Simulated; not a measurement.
# F on a Si₂W(001) slab cut from the I4/mmm phase: a line through an energy map, part 2 of 2

How does the energy of F on a Si₂W(001) slab cut from the I4/mmm phase (6 atoms of substrate and one adsorbate in a 1 × 1 cell) vary with height of F7 above the plane of Si6, at position of F7 along the diagonal of the surface cell, from above Si6 = 0.00 Å?

DFT PBE, scalar-relativistic, plane waves, PAW.

**7. Point (0.00 Å, 2.73 Å)**

Contents of input.yaml:

```yaml
crystal:
  lattice:
    - [3.2292919633, 0.0, 0.0]
    - [0.0, 3.2292919633, 0.0]
    - [0.0, 0.0, 23.4372962574]
  atoms:
    - { symbol: Si, position: [0.0, 0.0, 0.1706681503] }
    - { symbol: W, position: [0.5, 0.5, 0.2261973588] }
    - { symbol: Si, position: [0.0, 0.0, 0.2817265674] }
    - { symbol: Si, position: [0.5, 0.5, 0.3360338627] }
    - { symbol: W, position: [0.0, 0.0, 0.3910963498] }
    - { symbol: Si, position: [0.5, 0.5, 0.4453285116] }
    - { symbol: F, position: [0.5, 0.5, 0.5618095241], spin: 1.0 }
basis:
  ecutwfc: 420
kpoints:
  mp_grid: { grid: [8, 8, 1] }
hamiltonian:
  xc: pbe
  pseudopotentials: { kind: paw, paw: { folder: soft_1 } }
scf:
  occupations: { method: gaussian, width: 0.1 }
output:
  forces: true
  eigenvalues: true
  populations: true
magnetization:
  spin_polarized: true
efield:
  axis: 3
  dipole_correction: true
  ramp_width: 0.04
```

Command:

```console
> dft run input.yaml --threads 1 --pin off --max-ram 3072MiB --backend cpu --events-out ev --progress --plain --runs-dir out
```

Standard output:

```text
Warning: RAYON_NUM_THREADS=1 ignored (pool sized by the plan → 1); use --threads N
Engine: dft, x86_64-unknown-linux-gnu
Pseudopotentials: kind: paw
Pseudopotential: Si, paw, valence charge 4, recommended cutoff 420 eV (normal), <dir>
Pseudopotential: W, paw, valence charge 14, recommended cutoff 420 eV (normal), <dir>
Pseudopotential: F, paw, valence charge 7, recommended cutoff 420 eV (normal), <dir>
Functional definition: PBE
  parameter kappa = 0.804
  parameter beta = 0.06672455060314922
  exchange = pbe_x(kappa = kappa, mu = beta*pi^2/3)
  correlation = pbe_c(beta = beta)
Crystal: 7 atoms, lattice volume = 244.412 Å³
Basis set: ecut = 420 eV, 4799 PW (Γ), exchange–correlation on 48×48×320 points (8 copies of the dense FFT grid, shifted against one another)
Bands: 33, of which v1, the nominal top of the filled ones, is band 26 counted from 1 (25 counted from 0)
Symmetry: 8 space group operations
k-points: 15 of 64
Non-local potential: Si, projectors of the file, l = 0: 2, l = 1: 2, l = 2: 1
Non-local potential: W, projectors of the file, l = 0: 3, l = 1: 2, l = 2: 2, l = 3: 1
Non-local potential: F, projectors of the file, l = 0: 2, l = 1: 2, l = 2: 1
PAW form: soft (Blöchl's): semilocal exchange-correlation on the pseudo side does not see the compensation charge
PAW one-centre angular grid: Si, 110 points (default); XC on 64 Gauss nodes
PAW one-centre angular grid: W, 590 points (default); XC on 64 Gauss nodes
PAW one-centre angular grid: F, 110 points (default); XC on 64 Gauss nodes
Starting moments: Σ|m| = 1 μB on 1 of 7 sites
Initial wavefunctions: pseudopotential atomic-orbital guess
Functional: x = pbe(κ = 0.804, μ = 0.2195149727645171), c = pbe(β = 0.06672455060314922)
SCF iter   1: F=—  HF=-24121.122957 eV  |F-HF|=—  |Δ(HF+E_count)|=         —  Δρ=4.12e-2 (↑1.62e-2 ↓4.12e-2)  dr2=1.55e1  dr2_m=1.03e0  M=0.049 μB ∫|m|=0.160 μB  β_m=0.32  ethr=3.10e-3  p=0.000 e·Å  D=4.10e-8 V/Å  ΔV_dip=-0.00 eV  dr2_dipole=7.31e0  V_vac-E_F(+/−)=7.26/7.26 eV  ⟨swp⟩=12.1  Hψ=6377  notcnv=0
Mixer restart at iter 1: flushing history
efield: sawtooth ramp at fractional position 0.8462 (placed from the atoms, in the widest stretch of the axis that holds none; the zero of the levels goes with the place), width 0.0400; the density the first Hamiltonian is built on has a dipole p = 0.000 e·Å; the dipole correction subtracts the counter field D = 4.10e-8 V/Å, which shifts the + side's vacuum level by -0.00 eV against the − side's; the planar-averaged density in the ramp window peaks in size at 2.3e-7 e/Å³
preconditioner: auto → LDOS  [metal: Δε(μ)=0.041 eV  Ē_g=6.518 eV  σ=0.100 eV  W_gap=0.22  n_scr=34 (ndim 8)  ℏωp=13.6 eV  f_vac=0.498  D(μ)=4.74/eV (n_scr^D=12)]
spin=Collinear: LDOS preconditioning applied to the charge; magnetization (m = ρ↑ − ρ↓) channel mixes plain (no charge-response kernel on spin).
SCF iter   2: F=—  HF=-24120.397178 eV  |F-HF|=—  |Δ(HF+E_count)|=   7.26e-1  Δρ=2.19e-2 (↑1.09e-2 ↓2.19e-2)  dr2=6.57e0  dr2_m=3.22e-1  M=0.187 μB ∫|m|=0.269 μB  β_m=0.52  ethr=3.10e-3  p=-0.113 e·Å  D=-8.34e-2 V/Å  ΔV_dip=1.96 eV  dr2_dipole=3.25e0  V_vac-E_F(+/−)=8.26/6.31 eV  ⟨swp⟩=2.2  Hψ=1774  notcnv=0  defer=47
density mixer auto → msr1: a metal under ldos (density of states about μ 1.38 of a free-electron gas's, 34 screened modes)
SCF iter   3: F=—  HF=-24119.769537 eV  |F-HF|=—  |Δ(HF+E_count)|=   6.28e-1  Δρ=1.03e-2 (↑3.81e-3 ↓1.03e-2)  dr2=4.56e-1  dr2_m=5.63e-2  M=0.542 μB ∫|m|=0.600 μB  β_m=0.76  ethr=3.10e-3  p=-0.338 e·Å  D=-2.50e-1 V/Å  ΔV_dip=5.87 eV  dr2_dipole=1.09e-1  V_vac-E_F(+/−)=10.33/4.46 eV  ⟨swp⟩=3.7  Hψ=2194  notcnv=0  defer=48
SCF iter   4: F=—  HF=-24119.846355 eV  |F-HF|=—  |Δ(HF+E_count)|=   7.68e-2  Δρ=1.20e-3 (↑1.19e-3 ↓1.20e-3)  dr2=5.21e-2  dr2_m=9.24e-4  M=0.501 μB ∫|m|=0.567 μB  β_m=0.83  ethr=8.94e-4  p=-0.322 e·Å  D=-2.39e-1 V/Å  ΔV_dip=5.59 eV  dr2_dipole=1.02e-4  V_vac-E_F(+/−)=10.26/4.67 eV  ⟨swp⟩=2.4  Hψ=1763  notcnv=0  defer=38
SCF iter   5: F=—  HF=-24119.846768 eV  |F-HF|=—  |Δ(HF+E_count)|=   4.12e-4  Δρ=4.74e-4 (↑4.58e-4 ↓4.74e-4)  dr2=4.04e-3  dr2_m=2.21e-4  M=0.516 μB ∫|m|=0.584 μB  β_m=0.82  ethr=1.02e-4  p=-0.336 e·Å  D=-2.49e-1 V/Å  ΔV_dip=5.83 eV  dr2_dipole=7.37e-6  V_vac-E_F(+/−)=10.34/4.51 eV  ⟨swp⟩=2.3  Hψ=1475  notcnv=0  defer=38
SCF iter   6: F=—  HF=-24119.846677 eV  |F-HF|=—  |Δ(HF+E_count)|=   9.08e-5  Δρ=1.23e-4 (↑1.23e-4 ↓1.23e-4)  dr2=2.81e-4  dr2_m=4.73e-6  M=0.519 μB ∫|m|=0.589 μB  β_m=0.81  ethr=7.93e-6  p=-0.340 e·Å  D=-2.52e-1 V/Å  ΔV_dip=5.90 eV  dr2_dipole=1.13e-5  V_vac-E_F(+/−)=10.37/4.46 eV  ⟨swp⟩=3.2  Hψ=1907  notcnv=0  defer=38
SCF iter   7: F=—  HF=-24119.846750 eV  |F-HF|=—  |Δ(HF+E_count)|=   7.31e-5  Δρ=7.05e-5 (↑5.81e-5 ↓7.05e-5)  dr2=5.76e-5  dr2_m=4.67e-6  M=0.519 μB ∫|m|=0.589 μB  β_m=0.83  ethr=5.51e-7  p=-0.341 e·Å  D=-2.52e-1 V/Å  ΔV_dip=5.91 eV  dr2_dipole=1.14e-5  V_vac-E_F(+/−)=10.36/4.45 eV  ⟨swp⟩=2.6  Hψ=1756  notcnv=0  defer=38
SCF iter   8: F=—  HF=-24119.846763 eV  |F-HF|=—  |Δ(HF+E_count)|=   1.27e-5  Δρ=6.22e-5 (↑2.54e-5 ↓6.22e-5)  dr2=1.66e-5  dr2_m=3.29e-6  M=0.520 μB ∫|m|=0.590 μB  β_m=0.86  ethr=1.13e-7  p=-0.341 e·Å  D=-2.52e-1 V/Å  ΔV_dip=5.92 eV  dr2_dipole=8.22e-6  V_vac-E_F(+/−)=10.36/4.45 eV  ⟨swp⟩=2.7  Hψ=1840  notcnv=0  defer=38
SCF iter   9: F=—  HF=-24119.846765 eV  |F-HF|=—  |Δ(HF+E_count)|=   1.76e-6  Δρ=1.78e-5 (↑7.72e-6 ↓1.78e-5)  dr2=1.97e-6  dr2_m=2.08e-7  M=0.521 μB ∫|m|=0.591 μB  β_m=0.82  ethr=3.26e-8  p=-0.341 e·Å  D=-2.53e-1 V/Å  ΔV_dip=5.92 eV  dr2_dipole=9.84e-7  V_vac-E_F(+/−)=10.36/4.44 eV  ⟨swp⟩=2.6  Hψ=1709  notcnv=0  defer=38
SCF iter  10: F=—  HF=-24119.846765 eV  |F-HF|=—  |Δ(HF+E_count)|=   4.08e-7  Δρ=6.10e-6 (↑6.10e-6 ↓5.42e-6)  dr2=4.65e-8  dr2_m=7.05e-8  M=0.521 μB ∫|m|=0.592 μB  β_m=0.91  ethr=3.85e-9  p=-0.341 e·Å  D=-2.53e-1 V/Å  ΔV_dip=5.92 eV  dr2_dipole=1.59e-8  V_vac-E_F(+/−)=10.36/4.44 eV  ⟨swp⟩=2.6  Hψ=1696  notcnv=0  defer=38
SCF iter  11: F=—  HF=-24119.846765 eV  |F-HF|=—  |Δ(HF+E_count)|=   8.87e-8  Δρ=3.17e-6 (↑3.15e-6 ↓3.17e-6)  dr2=5.34e-9  dr2_m=2.17e-8  M=0.522 μB ∫|m|=0.592 μB  β_m=0.96  ethr=9.11e-11  p=-0.341 e·Å  D=-2.53e-1 V/Å  ΔV_dip=5.92 eV  dr2_dipole=1.15e-9  V_vac-E_F(+/−)=10.36/4.44 eV  ⟨swp⟩=3.0  Hψ=2110  notcnv=0  defer=38
SCF iter  12: F=—  HF=-24119.846765 eV  |F-HF|=—  |Δ(HF+E_count)|=   4.83e-8  Δρ=1.63e-6 (↑1.25e-6 ↓1.63e-6)  dr2=1.13e-8  dr2_m=3.96e-9  M=0.522 μB ∫|m|=0.593 μB  β_m=0.98  ethr=1.05e-11  p=-0.341 e·Å  D=-2.53e-1 V/Å  ΔV_dip=5.92 eV  dr2_dipole=3.82e-9  V_vac-E_F(+/−)=10.36/4.44 eV  ⟨swp⟩=3.1  Hψ=2264  notcnv=0  defer=38
SCF iter  13: F=-24119.846765 eV  HF=-24119.846765 eV  |F-HF|=9.60e-9  |Δ(HF+E_count)|=   2.59e-8  Δρ=4.73e-7 (↑4.61e-7 ↓4.73e-7)  dr2=1.91e-9  dr2_m=2.78e-10  M=0.523 μB ∫|m|=0.593 μB  ethr=1.05e-11  p=-0.341 e·Å  D=-2.53e-1 V/Å  ΔV_dip=5.92 eV  dr2_dipole=1.76e-10  V_vac-E_F(+/−)=10.36/4.44 eV  ⟨swp⟩=18.3  Hψ=5764  notcnv=0
SCF 1 converged in 13 iterations: F = -24119.846765 eV  dr2 = 1.91e-9
SCF converged after 13 iterations
Magnetization: 0.5226 μB (25.7613 up, 25.2387 down)
Absolute magnetization: 0.5936 μB (∫|ρ↑−ρ↓|, with the PAW one-centre terms)
Spin contamination: 0.0440 ħ² per cell (⟨S²⟩ above its minimum at these occupations)
Per-site moments (μB) at R_I (Å): [(0.0020933919790091455, 1.0736999721733718), (0.01976357231656866, 1.0618866562348153), (0.0034164279874047605, 1.0573744465829211), (0.0027334099961616315, 1.056648064567349), (0.016932773616607298, 1.0573744465829211), (-0.009370198853311786, 1.056648064567349), (0.4770303218031787, 1.1261249993088205)]
Free energy (F): -24119.846765 eV
Harris-Foulkes:  -24119.846765 eV  (|F-HF|=9.60e-9)
Internal energy: -24119.804811 eV  (E = F + TS)
E sigma→0 (E₀):  -24119.825788 eV
Entropy (-TS):   -0.041955 eV (-5.994 meV/atom)
Fermi energy:    0.839051 eV
Dipole field:    D = -0.252690 V/Å  (p = -0.341309 e·Å, saw-weighted, corrected)
Work function:   Φ+ = 10.3646 eV   Φ− = 4.4423 eV
Levels:          The Fermi level and band energies are counted from a zero that moves with the ramp; work functions are not
--- Per-component energies (eV) ---
  E_band       = -878.865498
  E_kinetic    = 1204.133714
  E_local      = -32881.015195  (includes V_loc(G=0)·N_el)
  E_nonlocal   = 124.886714
  E_hartree    = 15916.140026
  E_xc         = -838.183531
  E_vxc        = -752.439172  (∫ρ·V_xc dr)
  E_paw        = -19403.689106  (= ΣΔE_a)
  E_vpaw       = -399.881628  (= ΣTr[D̂ρ^β])
  E_aug_tail   = 0.001112  (compensation charges beyond the density's cutoff)
  E_efield     = 0.043123  (sawtooth field / dipole correction)
  E_vefield    = -6.833292  (∫n·V_field dr)
  E_ewald      = 11757.878333
  E_smearing   = -0.041955  (= −TS)
  E_closure    = 0.000000  (closes the sum)
  Σ components = -24119.846765   (vs F -24119.846765, Δ=0.00e0)
--- Forces (eV/Å), atoms counted from 1 ---
  atom   1  Si     0.00000000     0.00000000     0.41901781
  atom   2  W      0.00000000     0.00000000    -0.08595891
  atom   3  Si     0.00000000     0.00000000    -0.47802369
  atom   4  Si     0.00000000     0.00000000    -0.20379355
  atom   5  W     -0.00000000     0.00000000     0.41869321
  atom   6  Si     0.00000000     0.00000000     1.94797646
  atom   7  F      0.00000000     0.00000000    -2.01789712
  max |Σ_I F_I| component: 1.42e-5 eV/Å
--- Band table (eV; the first three rows and the last of 30) ---
  k-point 0 ↑: bands = ["-72.9295", "-72.8341", "-37.1828", "-37.1652", "-37.1652", "-37.1009", "-37.0567", "-37.0567", "-19.1067", "-12.4252", "-10.3878", "-8.5702", "-5.4383", "-4.1696", "-2.6265", "-2.2928", "-1.4166", "-1.4166", "-1.1327", "-0.6790", "-0.0356", "-0.0356", "0.2423", "0.2423", "1.5513", "1.5834", "1.7851", "1.8289", "1.8289", "3.1859", "3.4886", "3.4886", "4.9071"]
  k-point 1 ↑: bands = ["-72.9285", "-72.8331", "-37.1956", "-37.1794", "-37.1623", "-37.0976", "-37.0868", "-37.0538", "-19.0985", "-12.1846", "-10.1183", "-8.4024", "-5.4327", "-3.9964", "-3.0861", "-2.3388", "-1.7839", "-1.3046", "-1.2694", "-0.6485", "-0.1824", "-0.0531", "-0.0290", "0.2663", "0.5470", "0.7731", "1.4126", "1.9698", "2.6828", "3.0457", "3.4460", "4.6417", "5.0934"]
  k-point 2 ↑: bands = ["-72.9260", "-72.8307", "-37.2685", "-37.1713", "-37.1589", "-37.1553", "-37.0895", "-37.0470", "-19.0786", "-11.4866", "-9.3559", "-7.9326", "-5.8211", "-4.2982", "-3.5224", "-2.9183", "-2.0799", "-1.3236", "-1.1926", "-0.8499", "-0.5868", "-0.5349", "-0.2933", "-0.1633", "0.0053", "0.6704", "1.3467", "1.7417", "2.6225", "3.2156", "4.1569", "4.4917", "5.2740"]
  k-point 14 ↓: bands = ["-72.9063", "-72.8097", "-37.3310", "-37.3310", "-37.2186", "-37.2186", "-37.1204", "-37.0390", "-18.1692", "-8.4086", "-8.1736", "-5.6278", "-5.6278", "-4.5680", "-4.5522", "-2.9865", "-2.9865", "-2.6329", "-2.6329", "-1.3093", "-1.2174", "-1.0972", "-1.0972", "0.3346", "0.3346", "0.3676", "1.9869", "2.1023", "3.8544", "3.9823", "4.4489", "4.5618", "4.9789"]
--- Löwdin populations: 7 sites ---
  site symbol       q [e]    m [muB]
     0     Si      4.0355     0.0045
     1      W     13.8308     0.0305
     2     Si      3.8906     0.0051
     3     Si      3.9188     0.0020
     4      W     13.8272     0.0259
     5     Si      3.7463    -0.0295
     6      F      7.2462     0.4837
  spilling = 0.009897 (of n_electrons = 51.000000)
```

Wall time 37 s (1 thread of AMD EPYC 7R43 (Zen 3), shared host); peak memory 0.56 GiB.

From the log: work function 10.36 eV (top face), 4.44 eV (bottom face); dipole along +c -0.341 e·Å per cell.

**8. The run at (0.00 Å, 3.43 Å)**

Edit input.yaml of step 7 so:

```diff
@@ -12,3 +12,3 @@
     - { symbol: Si, position: [0.5, 0.5, 0.4453285116] }
-    - { symbol: F, position: [0.5, 0.5, 0.5618095241], spin: 1.0 }
+    - { symbol: F, position: [0.5, 0.5, 0.5916764504], spin: 1.0 }
 basis:
```

Command:

```console
> dft run input.yaml --threads 1 --pin off --max-ram 3072MiB --backend cpu --events-out ev --progress --plain --runs-dir out
```

Standard output (excerpt; [...] marks lines left out):

```text
[...]
SCF converged after 13 iterations
Magnetization: 0.7582 μB (25.8791 up, 25.1209 down)
Absolute magnetization: 0.8288 μB (∫|ρ↑−ρ↓|, with the PAW one-centre terms)
Spin contamination: 0.0854 ħ² per cell (⟨S²⟩ above its minimum at these occupations)
[...]
Free energy (F): -24119.051338 eV
[...]
E sigma→0 (E₀):  -24119.035272 eV
Entropy (-TS):   -0.032132 eV (-4.590 meV/atom)
Fermi energy:    0.850724 eV
Dipole field:    D = -0.250834 V/Å  (p = -0.338803 e·Å, saw-weighted, corrected)
Work function:   Φ+ = 10.3807 eV   Φ− = 4.5018 eV
Levels:          The Fermi level and band energies are counted from a zero that moves with the ramp; work functions are not
[...]
--- Forces (eV/Å), atoms counted from 1 ---
  atom   1  Si    -0.00000000     0.00000000     0.37729424
  atom   2  W     -0.00000000     0.00000000    -0.05456539
  atom   3  Si     0.00000000     0.00000000    -0.34385780
  atom   4  Si    -0.00000000     0.00000000    -0.11026410
  atom   5  W      0.00000000     0.00000000     0.40172755
  atom   6  Si    -0.00000000     0.00000000     0.31275342
  atom   7  F     -0.00000000     0.00000000    -0.58304653
[...]
--- Band table (eV; the first three rows and the last of 30) ---
[...]
--- Löwdin populations: 7 sites ---
  site symbol       q [e]    m [muB]
     0     Si      4.0419     0.0056
     1      W     13.8324     0.0082
     2     Si      3.8883    -0.0001
     3     Si      3.8951    -0.0019
     4      W     13.8358     0.0051
     5     Si      3.8350    -0.0232
     6      F      7.1735     0.7671
  spilling = 0.009766 (of n_electrons = 51.000000)
```

Run time: 34 s. Hardware: 1 thread of AMD EPYC 7R43 (Zen 3), shared host; peak memory 0.55 GiB.

Read from this run: work function 10.38 eV (top face), 4.50 eV (bottom face); dipole along +c -0.339 e·Å per cell.

**9. The line in numbers**

The summary covers parts 1 to 2.

| height of F7 above the plane of Si6 (Å) | step | energy (eV) | slope (eV per Å) | magnetic moment (μB per cell) | work function of the top face (eV) | dipole moment (e·Å) |
| --- | --- | --- | --- | --- | --- | --- |
| 1.12 | 3 | 10.40 | −70 | 0.00 | 2.7 | 0.09 |
| 1.48 | 4 | 0.00 | −6 | 0.00 | 5.6 | −0.07 |
| 1.83 | 5 | 0.21 | 4 | 0.00 | 8.3 | −0.23 |
| 2.23 | 6 | 2.04 | 4 | 0.00 | 10.2 | −0.34 |
| 2.73 | 7 | 3.65 | 2 | 0.52 | 10.4 | −0.34 |
| 3.43 | 8 | 4.45 | 1 | 0.76 | 10.4 | −0.34 |

Energies count from the lowest point of the line. Slopes come from the forces (and the stress, where the cell changes), not from differences of energies.

In words: Of the points computed the energy is lowest at 1.48 Å. The highest point computed, at 1.12 Å, lies 10.40 eV above the lowest. This is one cut through a surface in two coordinates; the map's lowest point lies off it. The host is rigid and the atom is kept to this plane, so wells and barriers of the map are not those of diffusion. Spin-orbit coupling is left out for W. Where forces pass 15 eV/Å atoms stand far too close, the PAW spheres overlap strongly and those numbers are rough.
